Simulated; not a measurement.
**SiAsH3 (singlet): correlated methods under varied settings at a displaced geometry (v1)**

What do other methods and options give for SiAsH3 (singlet) at this geometry, and how long do they take?

Program: an electronic-structure code, Gaussian basis. Level of theory: the settings change from run to run. These are calculated values, not measurements.

12 further runs of the same task are left out: 6 that didn't finish, 6 set aside as unsound or not needed. Runs told in other sessions of the task aren't counted.

## 1. The system

The geometry is a PBE0/def2-TZVP stationary point (not a proven minimum) with its atoms shifted at random (size 0.040 Å). No spin-orbit coupling is included. The filled d shell of As may be among the frozen orbitals whatever the setting's name suggests.

5 atoms, charge 0, spin multiplicity 1.

Atoms are counted from 1 here; the program's logs count them from 0.

Bond lengths: Si1–As2 2.353 Å, Si1–H3 1.484 Å, As2–H4 1.556 Å, As2–H5 1.596 Å. Angles: As2–Si1–H3 87.0°, Si1–As2–H4 102.7°, Si1–As2–H5 102.2°, H4–As2–H5 93.3°.

## 2. MP2 on RHF/cc-pVDZ

Input file in.yaml:

```yaml
crystal:
  periodic: [false, false, false]
  atoms:
    - {symbol: Si, position_ang: [-0.040922, 0.107279, 1.710682]}
    - {symbol: As, position_ang: [0.040419, -0.023299, -0.637041]}
    - {symbol: H, position_ang: [0.075501, -1.372213, 1.719570]}
    - {symbol: H, position_ang: [-1.052240, -1.083710, -0.958564]}
    - {symbol: H, position_ang: [-0.887423, 1.198538, -1.075732]}
basis:
  gaussian: {orbitals: cc-pVDZ}
magnetization: {spin_polarized: false}
correlation: {method: mp2, electrons: outside_noble_gas}
```

Command:

```
dft run in.yaml --threads 1 --pin off --events-out ev --progress --plain --max-ram 2393MiB
```

The log of the run:

```text
Functional definition: HF
  name "HF"
  cite "Fock, Z. Phys. 61, 126 (1930) doi:10.1007/BF01340294"
  parent pbe
  exchange = exact_x
  correlation = 0
644 factors; integrals over basis functions are off by at most 1.3e-3 eV
mean field evaluation 1: about -68702.2475 eV, gradient 9.7e0 eV
mean field evaluation 2: about -68702.2669 eV, gradient 9.7e0 eV
mean field evaluation 4: about -68702.9116 eV, gradient 1.1e0 eV
mean field evaluation 8: about -68702.9224 eV, gradient 5.9e-4 eV
mean field -68702.92240413 eV, -2524.7858298384 hartree, gradient 1.8e-6 eV, S^2 0.000000; 0 other end points of the search recorded, 0 dependent functions left out; unrestricted orbitals would lower it
19 core orbitals not correlated: weight in the atoms' cores, before any rotation towards them, 1.000 or more for the frozen orbitals, at most 0.000 for the correlated occupied ones
reference -68702.92240413 eV, -2524.7858298384 hartree; 6, 6 occupied and 35, 35 virtual orbitals, 644 factors
second order -5.35380104 eV of doubles, -0.00000000 eV of singles
Total energy: -68708.27620517 eV, -2524.9825783978 hartree
```

Wall time 0.75 s (1 thread of Arm Neoverse V2, shared host).

## 3. CISD/STO-3G

in.yaml, as its differences from that of step 2:

```diff
@@ -9,4 +9,3 @@
 basis:
-  gaussian: {orbitals: cc-pVDZ}
-magnetization: {spin_polarized: false}
-correlation: {method: mp2, electrons: outside_noble_gas}
+  gaussian: {orbitals: STO-3G}
+correlation: {active_space: {ras: {orbitals: [6, 0, 5], electrons: 12, max_holes: 2, max_particles: 2}, fixed_orbitals: true}}
```

The command is unchanged.

The log of the run:

```text
Functional definition: HF
  name "HF"
  cite "Fock, Z. Phys. 61, 126 (1930) doi:10.1007/BF01340294"
  parent pbe
  exchange = exact_x
  correlation = 0
312 factors; integrals over basis functions are off by at most 3.2e-5 eV
mean field evaluation 1: about -67934.4074 eV, gradient 8.9e0 eV
mean field evaluation 2: about -67934.4191 eV, gradient 8.9e0 eV
mean field evaluation 4: about -67934.8449 eV, gradient 5.0e-1 eV
mean field evaluation 8: about -67934.8473 eV, gradient 6.1e-7 eV
mean field -67934.84732937 eV, -2496.5595914608 hartree, gradient 4.7e-6 eV, S^2 0.000000; 0 other end points of the search recorded, 0 dependent functions left out
reference -67934.84732937 eV, -2496.5595914608 hartree; 25, 25 occupied and 5, 5 virtual orbitals, 312 factors
state -67937.27826612 eV, -2496.6489267388 hartree
Total energy: -67937.27826612 eV, -2496.6489267388 hartree
```

It took 0.21 s on 1 thread of Arm Neoverse V2, shared host.

From the report: 1,261 determinants.

## 4. CCSD on RHF/cc-pVDZ

in.yaml, as its differences from that of step 3:

```diff
@@ -9,3 +9,5 @@
 basis:
-  gaussian: {orbitals: STO-3G}
-correlation: {active_space: {ras: {orbitals: [6, 0, 5], electrons: 12, max_holes: 2, max_particles: 2}, fixed_orbitals: true}}
+  gaussian: {orbitals: cc-pVDZ}
+magnetization: {spin_polarized: false}
+correlation: {method: ccsd, electrons: outside_noble_gas}
+output: {forces: true}
```

Same command.

The log of the run:

```text
Functional definition: HF
  name "HF"
  cite "Fock, Z. Phys. 61, 126 (1930) doi:10.1007/BF01340294"
  parent pbe
  exchange = exact_x
  correlation = 0
644 factors; integrals over basis functions are off by at most 1.3e-3 eV
mean field evaluation 1: about -68702.2475 eV, gradient 9.7e0 eV
mean field evaluation 2: about -68702.2669 eV, gradient 9.7e0 eV
mean field evaluation 4: about -68702.9116 eV, gradient 1.1e0 eV
mean field evaluation 8: about -68702.9224 eV, gradient 5.9e-4 eV
mean field evaluation 16: about -68702.9205 eV, gradient 3.5e-1 eV
mean field -68702.92240413 eV, -2524.7858298384 hartree, gradient 1.8e-6 eV, S^2 0.000000; 0 other end points of the search recorded, 0 dependent functions left out; unrestricted orbitals would lower it
19 core orbitals not correlated: weight in the atoms' cores, before any rotation towards them, 1.000 or more for the frozen orbitals, at most 0.000 for the correlated occupied ones
reference -68702.92240413 eV, -2524.7858298384 hartree; 6, 6 occupied and 35, 35 virtual orbitals, 644 factors
second order -5.35380104 eV of doubles, -0.00000000 eV of singles
cycle   1  -6.15770290 eV  change   -8.0e-1 eV  update   8.5e-2
cycle   2  -6.48647555 eV  change   -3.3e-1 eV  update   3.3e-2
cycle   3  -6.52855843 eV  change   -4.2e-2 eV  update   1.5e-2
cycle   4  -6.52627761 eV  change    2.3e-3 eV  update   6.4e-3
cycle   5  -6.52562384 eV  change    6.5e-4 eV  update   3.0e-3
cycle   6  -6.52541455 eV  change    2.1e-4 eV  update   1.5e-3
cycle   7  -6.52551952 eV  change   -1.0e-4 eV  update   6.9e-4
cycle   8  -6.52570656 eV  change   -1.9e-4 eV  update   2.9e-4
cycle   9  -6.52564375 eV  change    6.3e-5 eV  update   1.1e-4
cycle  10  -6.52564658 eV  change   -2.8e-6 eV  update   4.9e-5
cycle  11  -6.52565633 eV  change   -9.7e-6 eV  update   2.3e-5
cycle  12  -6.52565511 eV  change    1.2e-6 eV  update   9.2e-6
cycle  13  -6.52565052 eV  change    4.6e-6 eV  update   3.8e-6
cycle  14  -6.52564600 eV  change    4.5e-6 eV  update   1.6e-6
the calculation of the forces begins
Total energy: -68709.44805013 eV, -2525.0256429056 hartree
Atom 0 at    -0.040922     0.107279     1.710682 Å, force    -0.117705     0.710550     0.262532 eV/Å
Atom 1 at     0.040419    -0.023299    -0.637041 Å, force    -1.242846     0.588813    -1.052261 eV/Å
Atom 2 at     0.075501    -1.372213     1.719570 Å, force     0.065767    -0.809666     0.170365 eV/Å
Atom 3 at    -1.052240    -1.083710    -0.958564 Å, force     0.508890     0.313310     0.240813 eV/Å
Atom 4 at    -0.887423     1.198538    -1.075732 Å, force     0.785895    -0.803007     0.378551 eV/Å
Dipole moment:    -0.098887    -0.048358     0.036721 e Å
```

It took 2 s on 1 thread of Arm Neoverse V2, shared host.

From the report: correlation -6.5256 eV; T1 0.020; largest double amplitude 0.07.

## 5. CCSD on UHF/def2-mTZVP

in.yaml, as its differences from that of step 4:

```diff
@@ -9,5 +9,5 @@
 basis:
-  gaussian: {orbitals: cc-pVDZ}
-magnetization: {spin_polarized: false}
+  gaussian: {orbitals: def2-mTZVP}
+magnetization: {spin_polarized: true, initial_magnetization: 0}
 correlation: {method: ccsd, electrons: outside_noble_gas}
-output: {forces: true}
+scf: {omitted_lower_state_checks: [cluster_reference]}
```

Launched as before.

The log of the run:

```text
Functional definition: HF
  name "HF"
  cite "Fock, Z. Phys. 61, 126 (1930) doi:10.1007/BF01340294"
  parent pbe
  exchange = exact_x
  correlation = 0
these checks for a lower state are left out or cut short: cluster_reference
665 factors; integrals over basis functions are off by at most 8.5e-4 eV
mean field evaluation 1: about -68702.7917 eV, gradient 7.0e0 eV
mean field evaluation 2: about -68702.7919 eV, gradient 7.0e0 eV
mean field evaluation 4: about -68703.4948 eV, gradient 8.1e-1 eV
mean field evaluation 8: about -68703.5052 eV, gradient 1.8e-3 eV
mean field evaluation 16: about -68703.5368 eV, gradient 7.8e-6 eV
mean field -68703.53684081 eV, -2524.8084099698 hartree, gradient 8.0e-6 eV, S^2 0.250823; 3 other end points of the search recorded, 0 dependent functions left out
19 core orbitals not correlated: weight in the atoms' cores, before any rotation towards them, 1.000 or more for the frozen orbitals, at most 0.000 for the correlated occupied ones
reference -68703.53684081 eV, -2524.8084099698 hartree; 6, 6 occupied and 42, 42 virtual orbitals, 665 factors
second order -4.58580959 eV of doubles, -0.00000000 eV of singles
cycle   1  -5.27072838 eV  change   -6.8e-1 eV  update   8.7e-2
cycle   2  -5.61067785 eV  change   -3.4e-1 eV  update   4.3e-2
cycle   3  -5.67131505 eV  change   -6.1e-2 eV  update   2.9e-2
cycle   4  -5.70508967 eV  change   -3.4e-2 eV  update   2.3e-2
cycle   5  -5.74253092 eV  change   -3.7e-2 eV  update   1.6e-2
cycle   6  -5.75900598 eV  change   -1.6e-2 eV  update   8.1e-3
cycle   7  -5.76444137 eV  change   -5.4e-3 eV  update   3.6e-3
cycle   8  -5.76691853 eV  change   -2.5e-3 eV  update   1.5e-3
cycle   9  -5.76627849 eV  change    6.4e-4 eV  update   7.5e-4
cycle  10  -5.76631149 eV  change   -3.3e-5 eV  update   3.5e-4
cycle  11  -5.76641984 eV  change   -1.1e-4 eV  update   1.7e-4
cycle  12  -5.76645504 eV  change   -3.5e-5 eV  update   7.3e-5
cycle  13  -5.76641753 eV  change    3.8e-5 eV  update   3.5e-5
cycle  14  -5.76639930 eV  change    1.8e-5 eV  update   1.5e-5
cycle  15  -5.76640599 eV  change   -6.7e-6 eV  update   6.1e-6
Total energy: -68709.30324679 eV, -2525.0203214812 hartree
Checks for a lower state left out: cluster_reference
```

Wall time 2.8 s (1 thread of Arm Neoverse V2, shared host).

From the report: ⟨S²⟩ of the determinant 0.251 (pure singlet: 0.00); correlation -5.7664 eV; T1 0.065; largest double amplitude 0.07.

## 6. HF/6-31G*

in.yaml, as its differences from that of step 5:

```diff
@@ -9,5 +9,5 @@
 basis:
-  gaussian: {orbitals: def2-mTZVP}
-magnetization: {spin_polarized: true, initial_magnetization: 0}
-correlation: {method: ccsd, electrons: outside_noble_gas}
-scf: {omitted_lower_state_checks: [cluster_reference]}
+  gaussian: {orbitals: "6-31G*"}
+magnetization: {spin_polarized: false}
+hamiltonian: {xc: hf}
+output: {orbitals: {seedname: orbitals}}
```

The command is unchanged.

The log of the run:

```text
Functional definition: HF
  name "HF"
  cite "Fock, Z. Phys. 61, 126 (1930) doi:10.1007/BF01340294"
  parent pbe
  exchange = exact_x
  correlation = 0
592 factors; integrals over basis functions are off by at most 1.1e-3 eV
mean field evaluation 1: about -68694.5299 eV, gradient 9.6e0 eV
mean field evaluation 2: about -68694.5508 eV, gradient 9.7e0 eV
mean field evaluation 4: about -68695.1794 eV, gradient 1.6e0 eV
mean field evaluation 8: about -68695.1923 eV, gradient 1.2e-3 eV
mean field -68695.19230068 eV, -2524.5017537764 hartree, gradient 1.2e-5 eV, S^2 0.000000; 0 other end points of the search recorded, 0 dependent functions left out
reference -68695.19230068 eV, -2524.5017537764 hartree; 25, 25 occupied and 35, 35 virtual orbitals, 592 factors
Total energy: -68695.19230068 eV, -2524.5017537764 hartree
```

It took 0.54 s on 1 thread of Arm Neoverse V2, shared host.

## 7. BCCD(T) on UHF/6-31G

in.yaml, as its differences from that of step 6:

```diff
@@ -9,5 +9,4 @@
 basis:
-  gaussian: {orbitals: "6-31G*"}
-magnetization: {spin_polarized: false}
-hamiltonian: {xc: hf}
-output: {orbitals: {seedname: orbitals}}
+  gaussian: {orbitals: 6-31G}
+magnetization: {spin_polarized: true, initial_magnetization: 0}
+correlation: {method: bccd_t, electrons: outside_noble_gas}
```

Launched as before.

The log of the run:

```text
Functional definition: HF
  name "HF"
  cite "Fock, Z. Phys. 61, 126 (1930) doi:10.1007/BF01340294"
  parent pbe
  exchange = exact_x
  correlation = 0
487 factors; integrals over basis functions are off by at most 2.8e-4 eV
mean field evaluation 1: about -68691.9441 eV, gradient 6.1e0 eV
mean field evaluation 2: about -68692.0209 eV, gradient 6.2e0 eV
mean field evaluation 4: about -68692.5087 eV, gradient 6.7e-1 eV
mean field evaluation 8: about -68692.5172 eV, gradient 2.6e-3 eV
mean field evaluation 16: about -68692.5361 eV, gradient 7.1e-3 eV
mean field evaluation 32: about -68692.5172 eV, gradient 9.5e-4 eV
mean field evaluation 64: about -68691.0671 eV, gradient 2.4e-1 eV
mean field evaluation 96: about -68691.0746 eV, gradient 3.4e-3 eV
mean field evaluation 128: about -68691.0392 eV, gradient 1.5e0 eV
mean field evaluation 160: about -68691.0715 eV, gradient 1.5e-1 eV
mean field -68692.53609281 eV, -2524.4041399374 hartree, gradient 1.8e-6 eV, S^2 0.201152; 5 other end points of the search recorded, 0 dependent functions left out
determinant -68692.53609281 eV, -2524.4041399374 hartree, with singles and doubles -68696.15597921 eV, -2524.5371683089 hartree
determinant -68691.07457189 eV, -2524.3504300344 hartree, with singles and doubles -68694.67531828 eV, -2524.4827550236 hartree
19 core orbitals not correlated: weight in the atoms' cores, before any rotation towards them, 0.999 or more for the frozen orbitals, at most 0.000 for the correlated occupied ones
reference -68692.53609281 eV, -2524.4041399374 hartree; 6, 6 occupied and 23, 23 virtual orbitals, 487 factors
second order -2.67298387 eV of doubles, -0.00000000 eV of singles
cycle   1  -3.64283632 eV  change   -2.3e-2 eV  update   2.0e-2
cycle   2  -3.63515491 eV  change    7.7e-3 eV  update   1.1e-2
cycle   3  -3.62957539 eV  change    5.6e-3 eV  update   8.7e-3
cycle   4  -3.63312447 eV  change   -3.5e-3 eV  update   6.3e-3
cycle   5  -3.63590595 eV  change   -2.8e-3 eV  update   4.1e-3
cycle   6  -3.63555384 eV  change    3.5e-4 eV  update   2.0e-3
cycle   7  -3.63500997 eV  change    5.4e-4 eV  update   9.8e-4
cycle   8  -3.63521421 eV  change   -2.0e-4 eV  update   4.6e-4
cycle   9  -3.63504707 eV  change    1.7e-4 eV  update   2.5e-4
cycle  10  -3.63502774 eV  change    1.9e-5 eV  update   9.9e-5
cycle  11  -3.63500929 eV  change    1.8e-5 eV  update   4.1e-5
cycle  12  -3.63501446 eV  change   -5.2e-6 eV  update   1.6e-5
cycle  13  -3.63501311 eV  change    1.3e-6 eV  update   5.9e-6
perturbative correction -0.08715141 eV, -0.0032027553 hartree
Total energy: -68696.25825733 eV, -2524.5409269607 hartree
```

It took 2.6 s on 1 thread of Arm Neoverse V2, shared host.

From the report: ⟨S²⟩ of the determinant 0.201 (pure singlet: 0.00); correlation -3.7222 eV; largest double amplitude 0.08.

## 8. HF/def2-SVPD

in.yaml, as its differences from that of step 7:

```diff
@@ -9,4 +9,5 @@
 basis:
-  gaussian: {orbitals: 6-31G}
-magnetization: {spin_polarized: true, initial_magnetization: 0}
-correlation: {method: bccd_t, electrons: outside_noble_gas}
+  gaussian: {orbitals: def2-SVPD}
+magnetization: {spin_polarized: false}
+hamiltonian: {xc: hf}
+output: {orbitals: {seedname: orbitals}}
```

Same command.

The log of the run:

```text
Functional definition: HF
  name "HF"
  cite "Fock, Z. Phys. 61, 126 (1930) doi:10.1007/BF01340294"
  parent pbe
  exchange = exact_x
  correlation = 0
828 factors; integrals over basis functions are off by at most 1.1e-3 eV
mean field evaluation 1: about -68693.0220 eV, gradient 9.8e0 eV
mean field evaluation 2: about -68693.0387 eV, gradient 9.9e0 eV
mean field evaluation 4: about -68693.7068 eV, gradient 1.2e0 eV
mean field evaluation 8: about -68693.7198 eV, gradient 6.0e-2 eV
mean field -68693.71992296 eV, -2524.4476448929 hartree, gradient 9.2e-6 eV, S^2 0.000000; 0 other end points of the search recorded, 0 dependent functions left out
reference -68693.71992296 eV, -2524.4476448929 hartree; 25, 25 occupied and 61, 61 virtual orbitals, 828 factors
Total energy: -68693.71992296 eV, -2524.4476448929 hartree
```

Run time: 0.87 s. Hardware: 1 thread of Arm Neoverse V2, shared host.

## 9. HF/cc-pVDZ

in.yaml, as its differences from that of step 8:

```diff
@@ -9,5 +9,6 @@
 basis:
-  gaussian: {orbitals: def2-SVPD}
+  gaussian: {orbitals: cc-pVDZ}
 magnetization: {spin_polarized: false}
 hamiltonian: {xc: hf}
+scf: {lower_state_search: off}
 output: {orbitals: {seedname: orbitals}}
```

Launched as before.

The log of the run:

```text
Functional definition: HF
  name "HF"
  cite "Fock, Z. Phys. 61, 126 (1930) doi:10.1007/BF01340294"
  parent pbe
  exchange = exact_x
  correlation = 0
these checks for a lower state are left out or cut short: stability, starts, cluster_reference, orbital_swaps, neighbouring_geometries, increment
644 factors; integrals over basis functions are off by at most 1.3e-3 eV
mean field evaluation 1: about -68702.2475 eV, gradient 9.7e0 eV
mean field evaluation 2: about -68702.2669 eV, gradient 9.7e0 eV
mean field evaluation 4: about -68702.9116 eV, gradient 1.1e0 eV
mean field evaluation 8: about -68702.9224 eV, gradient 5.9e-4 eV
mean field -68702.92240413 eV, -2524.7858298384 hartree, gradient 1.8e-6 eV, S^2 0.000000; 0 other end points of the search recorded, 0 dependent functions left out
reference -68702.92240413 eV, -2524.7858298384 hartree; 25, 25 occupied and 35, 35 virtual orbitals, 644 factors
Total energy: -68702.92240413 eV, -2524.7858298384 hartree
Checks for a lower state left out: stability, starts, cluster_reference, orbital_swaps, neighbouring_geometries, increment
```

Run time: 0.57 s. Hardware: 1 thread of Arm Neoverse V2, shared host.

## 10. BCCD/6-31G

in.yaml, as its differences from that of step 9:

```diff
@@ -9,6 +9,7 @@
 basis:
-  gaussian: {orbitals: cc-pVDZ}
-magnetization: {spin_polarized: false}
-hamiltonian: {xc: hf}
+  gaussian: {orbitals: 6-31G, fitting: {mean_field: def2-universal-jkfit}}
+magnetization: {spin_polarized: true, initial_magnetization: 0}
+hamiltonian: {xc: {name: PBE0}, pseudopotentials: {relativity: none}}
+correlation: {method: bccd, electrons: valence}
 scf: {lower_state_search: off}
-output: {orbitals: {seedname: orbitals}}
+output: {forces: true}
```

Same command.

The log of the run:

```text
Functional definition: PBE0
  name "PBE0"
  cite "Adamo & Barone, J. Chem. Phys. 110, 6158 (1999) doi:10.1063/1.478522"
  cite "Perdew, Burke & Ernzerhof, Phys. Rev. Lett. 77, 3865 (1996) doi:10.1103/PhysRevLett.77.3865"
  parent pbe
  parameter a = 0.25
  parameter kappa = 0.804
  parameter beta = 0.06672455060314922
  exchange = (1 - a)*pbe_x(kappa = kappa, mu = beta*pi^2/3) + a*exact_x
  correlation = pbe_c(beta = beta)
these checks for a lower state are left out or cut short: starts, cluster_reference, orbital_swaps, neighbouring_geometries, increment
448 factors; integrals over basis functions are off by at most 9.7e-2 eV
mean field evaluation 1: about -68743.9680 eV, gradient 4.9e0 eV
mean field evaluation 2: about -68743.9658 eV, gradient 4.9e0 eV
mean field evaluation 4: about -68744.1452 eV, gradient 1.7e0 eV
mean field evaluation 8: about -68744.1610 eV, gradient 3.8e-3 eV
mean field -68744.16101701 eV, -2526.3013209094 hartree, gradient 4.0e-6 eV, S^2 0.000000; 0 other end points of the search recorded, 0 dependent functions left out
14 core orbitals not correlated: weight in the atoms' cores, before any rotation towards them, 1.000 or more for the frozen orbitals, at most 0.000 for the correlated occupied ones
reference -68692.16968703 eV, -2524.3906747735 hartree; 11, 11 occupied and 23, 23 virtual orbitals, 448 factors
second order -7.03271412 eV of doubles, -0.21113153 eV of singles
cycle   1  -7.27047513 eV  change   -3.7e-2 eV  update   8.1e-2
cycle   2  -7.54596924 eV  change   -2.8e-1 eV  update   3.1e-2
cycle   3  -7.62542180 eV  change   -7.9e-2 eV  update   1.5e-2
cycle   4  -7.62103610 eV  change    4.4e-3 eV  update   4.6e-3
cycle   5  -7.62325750 eV  change   -2.2e-3 eV  update   2.1e-3
cycle   6  -7.62293729 eV  change    3.2e-4 eV  update   9.3e-4
cycle   7  -7.62277541 eV  change    1.6e-4 eV  update   3.9e-4
cycle   8  -7.62268836 eV  change    8.7e-5 eV  update   2.0e-4
cycle   9  -7.62271843 eV  change   -3.0e-5 eV  update   8.6e-5
cycle  10  -7.62266736 eV  change    5.1e-5 eV  update   2.7e-5
cycle  11  -7.62268391 eV  change   -1.7e-5 eV  update   1.1e-5
cycle  12  -7.62267451 eV  change    9.4e-6 eV  update   3.4e-6
cycle  13  -7.62267607 eV  change   -1.6e-6 eV  update   1.1e-6
cycle  14  -7.62267492 eV  change    1.1e-6 eV  update   4.8e-7
cycle  15  -7.62267489 eV  change    3.4e-8 eV  update   2.3e-7
cycle  16  -7.62267484 eV  change    4.4e-8 eV  update   1.1e-7
the calculation of the forces begins
mean field evaluation 16: about -68692.1697 eV, gradient 2.3e1 eV
Total energy: -68699.79236188 eV, -2524.6708029072 hartree
Atom 0 at    -0.040922     0.107279     1.710682 Å, force    -0.017394     1.304604     0.990943 eV/Å
Atom 1 at     0.040419    -0.023299    -0.637041 Å, force    -1.061880     0.610753    -1.385646 eV/Å
Atom 2 at     0.075501    -1.372213     1.719570 Å, force     0.099455    -1.417817     0.259280 eV/Å
Atom 3 at    -1.052240    -1.083710    -0.958564 Å, force     0.334657     0.053385    -0.000444 eV/Å
Atom 4 at    -0.887423     1.198538    -1.075732 Å, force     0.645162    -0.550925     0.135866 eV/Å
Dipole moment:    -0.191502    -0.099946     0.034717 e Å
Checks for a lower state left out: starts, cluster_reference, orbital_swaps, neighbouring_geometries, increment
```

Wall time 7 s (1 thread of Arm Neoverse V2, shared host).

From the report: ⟨S²⟩ of the determinant 0.000 (pure singlet: 0.00); correlation -7.6227 eV; largest double amplitude 0.08.

## 11. The runs in one table

| level | correlated | functions | energy (eV) | time |
| --- | --- | --- | --- | --- |
| MP2 on RHF/cc-pVDZ | outside noble gas | 60 | -68708.2762 | 0.75 s |
| CISD/STO-3G | outside noble gas | 30 | -67937.2783 | 0.21 s |
| CCSD on RHF/cc-pVDZ | outside noble gas | 60 | -68709.4481 | 2 s |
| CCSD on UHF/def2-mTZVP | outside noble gas | 67 | -68709.3032 | 2.8 s |
| HF/6-31G* |  | 60 | -68695.1923 | 0.54 s |
| BCCD(T) on UHF/6-31G | outside noble gas | 48 | -68696.2583 | 2.6 s |
| HF/def2-SVPD |  | 86 | -68693.7199 | 0.87 s |
| HF/cc-pVDZ |  | 60 | -68702.9224 | 0.57 s |
| BCCD/6-31G (on PBE0 orbitals) | valence | 48 | -68699.7924 | 7 s |

## 12. Results

| quantity | value |
| --- | --- |
| runs | 9 |
| quickest | CISD/STO-3G, 0.21 s |
| slowest | BCCD/6-31G (on PBE0 orbitals), 7 s |

In words: Total energies in different bases, with other cores or another treatment of relativity can't be set against each other. «valence» and «outside noble gas» are the program's key words; the logs give how many orbitals each freezes, and for Ga to Kr the 3d shell needn't follow the word's plain sense. BCCD/6-31G (on PBE0 orbitals) took 33 times as long as CISD/STO-3G; the jobs differ in more than the method.
